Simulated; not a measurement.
# CH₅ClGeO₂: Born-Oppenheimer dynamics

What does CH₅ClGeO₂ do in its first 10 fs with a Langevin thermostat, with the temperature set to 1500 K?

Method: r2SCAN/6-31G*; program: unnamed code, Gaussian basis.

## (1) Structure used throughout

The structure was relaxed beforehand with PBE0-D4/def2-TZVP.

SMILES `C[O][GeH]([OH])[Cl]`, 10 atoms, charge 0, spin multiplicity 1.

Atoms are counted from 1 here; the program's logs count them from 0.

Bond lengths: C1–O2 1.413 Å, C1–H6 1.097 Å, C1–H7 1.091 Å, C1–H8 1.095 Å, O2–Ge3 1.758 Å, Ge3–O4 1.750 Å, Ge3–Cl5 2.153 Å, Ge3–H9 1.526 Å, O4–H10 0.961 Å. Angles: O2–C1–H6 111.8°, O2–C1–H7 107.5°, O2–C1–H8 111.8°, H6–C1–H7 108.3°, H6–C1–H8 108.7°, H7–C1–H8 108.6°, C1–O2–Ge3 121.0°, O2–Ge3–O4 106.3°, O2–Ge3–Cl5 107.2°, O2–Ge3–H9 114.8°, O4–Ge3–Cl5 110.7°, O4–Ge3–H9 108.7°, Cl5–Ge3–H9 109.1°, Ge3–O4–H10 112.6°.

## (2) The run

Contents of in.yaml:

```yaml
crystal:
  periodic: [false, false, false]
  atoms:
    - {symbol: C, position_ang: [-1.049121, -1.233818, -0.362739]}
    - {symbol: O, position_ang: [0.258450, -0.776817, -0.083684]}
    - {symbol: Ge, position_ang: [0.540274, 0.847820, 0.524862]}
    - {symbol: O, position_ang: [2.271610, 1.097157, 0.475404]}
    - {symbol: Cl, position_ang: [-0.464643, 2.208724, -0.807194]}
    - {symbol: H, position_ang: [-1.666472, -1.281747, 0.542296]}
    - {symbol: H, position_ang: [-0.963650, -2.241701, -0.772614]}
    - {symbol: H, position_ang: [-1.553447, -0.598762, -1.098423]}
    - {symbol: H, position_ang: [0.051372, 1.092172, 1.949958]}
    - {symbol: H, position_ang: [2.658728, 0.835874, -0.364865]}
basis:
  gaussian: {orbitals: "6-31G*"}
hamiltonian: {xc: {name: r2SCAN}}
md: {timestep: 0.5 fs, n_steps: 20, ensemble: nvt_langevin, temperature: 1500, initial_velocities: maxwell_boltzmann, friction: 0.01, seed: 400}
```

On the command line:

```sh
$ dft run in.yaml --threads 4 --pin off --events-out ev --progress --plain --max-ram 10444MiB
```

Standard output:

```text
Functional definition: r2SCAN
  name "r2SCAN"
  cite "Furness, Kaplan, Ning, Perdew & Sun, J. Phys. Chem. Lett. 11, 8208 (2020) doi:10.1021/acs.jpclett.0c02405"
  cite "Furness, Kaplan, Ning, Perdew & Sun, J. Phys. Chem. Lett. 11, 9248 (2020) doi:10.1021/acs.jpclett.0c03077"
  parent r2scan
  parameter k0 = 0.174
  parameter k1 = 0.065
  parameter a1 = 4.9479
  exchange = r2scan_x(k0 = k0, k1 = k1, a1 = a1)
  correlation = r2scan_c
1251 factors; their error is unknown
mean field evaluation 1: about -74234.6622 eV, gradient 7.0e1 eV
mean field evaluation 2: about -74203.5069 eV, gradient 1.4e2 eV
mean field evaluation 4: about -74243.1963 eV, gradient 6.9e0 eV
mean field evaluation 8: about -74243.3035 eV, gradient 2.8e-1 eV
mean field evaluation 16: about -74243.2537 eV, gradient 2.7e-4 eV
mean field -74243.25374027 eV, -2728.3892510702 hartree, gradient 4.4e-5 eV, S^2 0.000000; 0 other end points of the search recorded, 0 dependent functions left out
the calculation of the forces begins
reference -74243.25375129 eV, -2728.3892514751 hartree; 38, 38 occupied and 71, 71 virtual orbitals, 1251 factors
md step     0: t =     0.00 fs  T =  1350.0 K  F+E_penalty+E_count = -74243.25374027 eV  E_kin = 1.745010 eV  (29 SCF iters)
these checks for a lower state are left out or cut short: starts, cluster_reference, orbital_swaps, neighbouring_geometries, increment
1251 factors; their error is unknown
mean field -74243.22332302 eV, -2728.3881332568 hartree, gradient 2.3e-5 eV, S^2 0.000000; 0 other end points of the search recorded, 0 dependent functions left out
the calculation of the forces begins
reference -74243.22333407 eV, -2728.3881336628 hartree; 38, 38 occupied and 71, 71 virtual orbitals, 1251 factors
md step     1: t =     0.50 fs  T =  1368.1 K  F+E_penalty+E_count = -74243.22332302 eV  E_kin = 1.768411 eV  (30 SCF iters)
these checks for a lower state are left out or cut short: starts, cluster_reference, orbital_swaps, neighbouring_geometries, increment
1251 factors; their error is unknown
mean field evaluation 32: about -74243.1184 eV, gradient 2.5e-5 eV
mean field -74243.11836207 eV, -2728.3842760128 hartree, gradient 2.5e-5 eV, S^2 0.000000; 0 other end points of the search recorded, 0 dependent functions left out
the calculation of the forces begins
reference -74243.11837313 eV, -2728.3842764195 hartree; 38, 38 occupied and 71, 71 virtual orbitals, 1251 factors
md step     2: t =     1.00 fs  T =  1232.6 K  F+E_penalty+E_count = -74243.11836207 eV  E_kin = 1.593212 eV  (32 SCF iters)
these checks for a lower state are left out or cut short: starts, cluster_reference, orbital_swaps, neighbouring_geometries, increment
1251 factors; their error is unknown
mean field -74242.97841022 eV, -2728.3791328774 hartree, gradient 2.7e-5 eV, S^2 0.000000; 0 other end points of the search recorded, 0 dependent functions left out
the calculation of the forces begins
reference -74242.97842129 eV, -2728.3791332841 hartree; 38, 38 occupied and 71, 71 virtual orbitals, 1251 factors
md step     3: t =     1.50 fs  T =  1131.8 K  F+E_penalty+E_count = -74242.97841022 eV  E_kin = 1.462907 eV  (32 SCF iters)
these checks for a lower state are left out or cut short: starts, cluster_reference, orbital_swaps, neighbouring_geometries, increment
1251 factors; their error is unknown
mean field -74242.84067891 eV, -2728.3740713449 hartree, gradient 8.7e-6 eV, S^2 0.000000; 0 other end points of the search recorded, 0 dependent functions left out
the calculation of the forces begins
reference -74242.84068996 eV, -2728.3740717512 hartree; 38, 38 occupied and 71, 71 virtual orbitals, 1251 factors
md step     4: t =     2.00 fs  T =  1040.5 K  F+E_penalty+E_count = -74242.84067891 eV  E_kin = 1.345007 eV  (33 SCF iters)
these checks for a lower state are left out or cut short: starts, cluster_reference, orbital_swaps, neighbouring_geometries, increment
1251 factors; their error is unknown
mean field -74242.73417228 eV, -2728.3701572987 hartree, gradient 9.0e-6 eV, S^2 0.000000; 0 other end points of the search recorded, 0 dependent functions left out
the calculation of the forces begins
reference -74242.73418331 eV, -2728.3701577041 hartree; 38, 38 occupied and 71, 71 virtual orbitals, 1251 factors
md step     5: t =     2.50 fs  T =   997.6 K  F+E_penalty+E_count = -74242.73417228 eV  E_kin = 1.289525 eV  (32 SCF iters)
these checks for a lower state are left out or cut short: starts, cluster_reference, orbital_swaps, neighbouring_geometries, increment
1251 factors; their error is unknown
mean field -74242.66364776 eV, -2728.3675655702 hartree, gradient 9.0e-6 eV, S^2 0.000000; 0 other end points of the search recorded, 0 dependent functions left out
the calculation of the forces begins
reference -74242.66365876 eV, -2728.3675659746 hartree; 38, 38 occupied and 71, 71 virtual orbitals, 1251 factors
md step     6: t =     3.00 fs  T =   966.6 K  F+E_penalty+E_count = -74242.66364776 eV  E_kin = 1.249451 eV  (33 SCF iters)
these checks for a lower state are left out or cut short: starts, cluster_reference, orbital_swaps, neighbouring_geometries, increment
1251 factors; their error is unknown
mean field evaluation 64: about -74242.6243 eV, gradient 5.4e-5 eV
mean field -74242.62425125 eV, -2728.3661177754 hartree, gradient 9.0e-6 eV, S^2 0.000000; 0 other end points of the search recorded, 0 dependent functions left out
the calculation of the forces begins
reference -74242.62426223 eV, -2728.3661181787 hartree; 38, 38 occupied and 71, 71 virtual orbitals, 1251 factors
md step     7: t =     3.50 fs  T =   947.8 K  F+E_penalty+E_count = -74242.62425125 eV  E_kin = 1.225095 eV  (33 SCF iters)
these checks for a lower state are left out or cut short: starts, cluster_reference, orbital_swaps, neighbouring_geometries, increment
1251 factors; their error is unknown
mean field -74242.61748699 eV, -2728.3658691932 hartree, gradient 2.5e-5 eV, S^2 0.000000; 0 other end points of the search recorded, 0 dependent functions left out
the calculation of the forces begins
reference -74242.61749792 eV, -2728.3658695951 hartree; 38, 38 occupied and 71, 71 virtual orbitals, 1251 factors
md step     8: t =     4.00 fs  T =   961.4 K  F+E_penalty+E_count = -74242.61748699 eV  E_kin = 1.242671 eV  (30 SCF iters)
these checks for a lower state are left out or cut short: starts, cluster_reference, orbital_swaps, neighbouring_geometries, increment
1251 factors; their error is unknown
mean field -74242.62711068 eV, -2728.3662228576 hartree, gradient 2.4e-5 eV, S^2 0.000000; 0 other end points of the search recorded, 0 dependent functions left out
the calculation of the forces begins
reference -74242.62712159 eV, -2728.3662232582 hartree; 38, 38 occupied and 71, 71 virtual orbitals, 1251 factors
md step     9: t =     4.50 fs  T =   935.3 K  F+E_penalty+E_count = -74242.62711068 eV  E_kin = 1.208924 eV  (32 SCF iters)
these checks for a lower state are left out or cut short: starts, cluster_reference, orbital_swaps, neighbouring_geometries, increment
1251 factors; their error is unknown
mean field -74242.62818681 eV, -2728.3662624044 hartree, gradient 2.5e-5 eV, S^2 0.000000; 0 other end points of the search recorded, 0 dependent functions left out
the calculation of the forces begins
reference -74242.62819768 eV, -2728.3662628038 hartree; 38, 38 occupied and 71, 71 virtual orbitals, 1251 factors
md step    10: t =     5.00 fs  T =   955.1 K  F+E_penalty+E_count = -74242.62818681 eV  E_kin = 1.234529 eV  (31 SCF iters)
these checks for a lower state are left out or cut short: starts, cluster_reference, orbital_swaps, neighbouring_geometries, increment
1251 factors; their error is unknown
mean field -74242.59677712 eV, -2728.3651081195 hartree, gradient 2.4e-5 eV, S^2 0.000000; 0 other end points of the search recorded, 0 dependent functions left out
the calculation of the forces begins
reference -74242.59678796 eV, -2728.3651085179 hartree; 38, 38 occupied and 71, 71 virtual orbitals, 1251 factors
md step    11: t =     5.50 fs  T =   921.0 K  F+E_penalty+E_count = -74242.59677712 eV  E_kin = 1.190420 eV  (31 SCF iters)
these checks for a lower state are left out or cut short: starts, cluster_reference, orbital_swaps, neighbouring_geometries, increment
1251 factors; their error is unknown
mean field evaluation 96: about -74242.5627 eV, gradient 1.8e0 eV
mean field -74242.52477012 eV, -2728.3624619112 hartree, gradient 2.2e-5 eV, S^2 0.000000; 0 other end points of the search recorded, 0 dependent functions left out
the calculation of the forces begins
reference -74242.52478093 eV, -2728.3624623085 hartree; 38, 38 occupied and 71, 71 virtual orbitals, 1251 factors
md step    12: t =     6.00 fs  T =   852.1 K  F+E_penalty+E_count = -74242.52477012 eV  E_kin = 1.101378 eV  (31 SCF iters)
these checks for a lower state are left out or cut short: starts, cluster_reference, orbital_swaps, neighbouring_geometries, increment
1251 factors; their error is unknown
mean field -74242.42219408 eV, -2728.3586923112 hartree, gradient 2.1e-5 eV, S^2 0.000000; 0 other end points of the search recorded, 0 dependent functions left out
the calculation of the forces begins
reference -74242.42220486 eV, -2728.3586927075 hartree; 38, 38 occupied and 71, 71 virtual orbitals, 1251 factors
md step    13: t =     6.50 fs  T =   878.1 K  F+E_penalty+E_count = -74242.42219408 eV  E_kin = 1.135009 eV  (31 SCF iters)
these checks for a lower state are left out or cut short: starts, cluster_reference, orbital_swaps, neighbouring_geometries, increment
1251 factors; their error is unknown
mean field -74242.30952306 eV, -2728.3545517275 hartree, gradient 2.1e-5 eV, S^2 0.000000; 0 other end points of the search recorded, 0 dependent functions left out
the calculation of the forces begins
reference -74242.30953381 eV, -2728.3545521228 hartree; 38, 38 occupied and 71, 71 virtual orbitals, 1251 factors
md step    14: t =     7.00 fs  T =   809.1 K  F+E_penalty+E_count = -74242.30952306 eV  E_kin = 1.045837 eV  (30 SCF iters)
these checks for a lower state are left out or cut short: starts, cluster_reference, orbital_swaps, neighbouring_geometries, increment
1251 factors; their error is unknown
mean field -74242.21462388 eV, -2728.3510642471 hartree, gradient 1.8e-5 eV, S^2 0.000000; 0 other end points of the search recorded, 0 dependent functions left out
the calculation of the forces begins
reference -74242.21463461 eV, -2728.3510646415 hartree; 38, 38 occupied and 71, 71 virtual orbitals, 1251 factors
md step    15: t =     7.50 fs  T =   753.0 K  F+E_penalty+E_count = -74242.21462388 eV  E_kin = 0.973292 eV  (30 SCF iters)
these checks for a lower state are left out or cut short: starts, cluster_reference, orbital_swaps, neighbouring_geometries, increment
1251 factors; their error is unknown
mean field evaluation 128: about -74242.1558 eV, gradient 5.8e-4 eV
mean field -74242.15583365 eV, -2728.3489037460 hartree, gradient 2.1e-5 eV, S^2 0.000000; 0 other end points of the search recorded, 0 dependent functions left out
the calculation of the forces begins
reference -74242.15584437 eV, -2728.3489041398 hartree; 38, 38 occupied and 71, 71 virtual orbitals, 1251 factors
md step    16: t =     8.00 fs  T =   671.4 K  F+E_penalty+E_count = -74242.15583365 eV  E_kin = 0.867880 eV  (32 SCF iters)
these checks for a lower state are left out or cut short: starts, cluster_reference, orbital_swaps, neighbouring_geometries, increment
1251 factors; their error is unknown
mean field -74242.13384254 eV, -2728.3480955875 hartree, gradient 2.1e-5 eV, S^2 0.000000; 0 other end points of the search recorded, 0 dependent functions left out
the calculation of the forces begins
reference -74242.13385324 eV, -2728.3480959809 hartree; 38, 38 occupied and 71, 71 virtual orbitals, 1251 factors
md step    17: t =     8.50 fs  T =   660.9 K  F+E_penalty+E_count = -74242.13384254 eV  E_kin = 0.854251 eV  (32 SCF iters)
these checks for a lower state are left out or cut short: starts, cluster_reference, orbital_swaps, neighbouring_geometries, increment
1251 factors; their error is unknown
mean field -74242.13998586 eV, -2728.3483213503 hartree, gradient 2.1e-5 eV, S^2 0.000000; 0 other end points of the search recorded, 0 dependent functions left out
the calculation of the forces begins
reference -74242.13999655 eV, -2728.3483217434 hartree; 38, 38 occupied and 71, 71 virtual orbitals, 1251 factors
1251 factors; their error is unknown
mean field evaluation 160: about -74242.1400 eV, gradient 7.0e-4 eV
mean field -74242.13998586 eV, -2728.3483213503 hartree, gradient 2.1e-5 eV, S^2 0.000000; 1 other end points of the search recorded, 0 dependent functions left out
the calculation of the forces begins
reference -74242.13999655 eV, -2728.3483217434 hartree; 38, 38 occupied and 71, 71 virtual orbitals, 1251 factors
md step    18: t =     9.00 fs  T =   708.4 K  F+E_penalty+E_count = -74242.13998586 eV  E_kin = 0.915722 eV  (31 SCF iters)
these checks for a lower state are left out or cut short: starts, cluster_reference, orbital_swaps, neighbouring_geometries, increment
1251 factors; their error is unknown
mean field -74242.16304246 eV, -2728.3491686648 hartree, gradient 1.8e-5 eV, S^2 0.000000; 0 other end points of the search recorded, 0 dependent functions left out
the calculation of the forces begins
reference -74242.16305315 eV, -2728.3491690578 hartree; 38, 38 occupied and 71, 71 virtual orbitals, 1251 factors
md step    19: t =     9.50 fs  T =   715.0 K  F+E_penalty+E_count = -74242.16304246 eV  E_kin = 0.924261 eV  (31 SCF iters)
these checks for a lower state are left out or cut short: starts, cluster_reference, orbital_swaps, neighbouring_geometries, increment
1251 factors; their error is unknown
mean field -74242.19869753 eV, -2728.3504789645 hartree, gradient 2.1e-5 eV, S^2 0.000000; 0 other end points of the search recorded, 0 dependent functions left out
the calculation of the forces begins
reference -74242.19870823 eV, -2728.3504793576 hartree; 38, 38 occupied and 71, 71 virtual orbitals, 1251 factors
1251 factors; their error is unknown
mean field evaluation 192: about -74242.1987 eV, gradient 1.9e-2 eV
mean field -74242.19869753 eV, -2728.3504789645 hartree, gradient 2.1e-5 eV, S^2 0.000000; 1 other end points of the search recorded, 0 dependent functions left out
the calculation of the forces begins
reference -74242.19870823 eV, -2728.3504793576 hartree; 38, 38 occupied and 71, 71 virtual orbitals, 1251 factors
md step    20: t =    10.00 fs  T =   710.9 K  F+E_penalty+E_count = -74242.19869753 eV  E_kin = 0.918950 eV  (30 SCF iters)
Total energy: -74242.19870823 eV, -2728.3504793576 hartree
Atom 0 at    -0.935516    -1.179617    -0.381971 Å, force    -1.141795    -0.068062     2.833434 eV/Å
Atom 1 at     0.333053    -0.759530     0.055921 Å, force     0.272077    -2.311132    -0.995489 eV/Å
Atom 2 at     0.509676     0.823861     0.477801 Å, force     2.712089     4.984834     3.851795 eV/Å
Atom 3 at     2.275061     1.197151     0.495777 Å, force    -0.264822    -1.029650    -2.409428 eV/Å
Atom 4 at    -0.509677     2.188529    -0.774848 Å, force    -0.623410     0.338435    -0.747770 eV/Å
Atom 5 at    -1.550766    -1.348023     0.566363 Å, force     0.082445     0.396822    -1.301872 eV/Å
Atom 6 at    -0.699665    -2.122140    -0.723417 Å, force    -0.218533    -2.384832    -1.511750 eV/Å
Atom 7 at    -1.422426    -0.539078    -1.101905 Å, force    -0.157998     0.291565    -0.328401 eV/Å
Atom 8 at     0.523874     1.437258     1.959139 Å, force    -1.086442    -0.766283    -0.601025 eV/Å
Atom 9 at     2.527829     0.875055    -0.422330 Å, force     0.426389     0.548303     1.210507 eV/Å
Dipole moment:    -0.378902    -0.491155    -0.211551 e Å
```

Wall time 52 s (4 threads of Intel Xeon Platinum 8259CL at 2.50GHz, shared host).

## (3) The trajectory

Every 1 steps, with energies from the start:

```tsv
time (fs)	T (K)	potential (meV)	C1–H7 (Å)
0.0	1350	0.0	1.091
0.5	1368	30.4	1.123
1.0	1233	135.4	1.152
1.5	1132	275.3	1.176
2.0	1041	413.1	1.193
2.5	998	519.6	1.203
3.0	967	590.1	1.208
3.5	948	629.5	1.209
4.0	961	636.3	1.205
4.5	935	626.6	1.195
5.0	955	625.6	1.180
5.5	921	657.0	1.160
6.0	852	729.0	1.137
6.5	878	831.5	1.111
7.0	809	944.2	1.082
7.5	753	1039.1	1.054
8.0	671	1097.9	1.032
8.5	661	1119.9	1.018
9.0	708	1113.8	1.013
9.5	715	1090.7	1.018
10.0	711	1055.0	1.030
```

Positions (Å) and forces (eV/Å) at 10.0 fs:

```xyz
10

C    -0.936   -1.180   -0.382   -1.142   -0.068    2.833
O     0.333   -0.760    0.056    0.272   -2.311   -0.995
Ge    0.510    0.824    0.478    2.712    4.985    3.852
O     2.275    1.197    0.496   -0.265   -1.030   -2.409
Cl   -0.510    2.189   -0.775   -0.623    0.338   -0.748
H    -1.551   -1.348    0.566    0.082    0.397   -1.302
H    -0.700   -2.122   -0.723   -0.219   -2.385   -1.512
H    -1.422   -0.539   -1.102   -0.158    0.292   -0.328
H     0.524    1.437    1.959   -1.086   -0.766   -0.601
H     2.528    0.875   -0.422    0.426    0.548    1.211
```

## (4) Results

| quantity | value |
| --- | --- |
| length | 20 steps of 0.5 fs |
| temperature, first and last frame | 1350, 711 K |
| temperature, second half | mean 785 K, from 661 to 955 K |
| swing of the potential | 1120 meV |
| range of C1–H7 | 1.013 to 1.209 Å |

C1–H7 swings most, by 0.20 Å; no bond breaks. A run of 10 fs gives no averages.
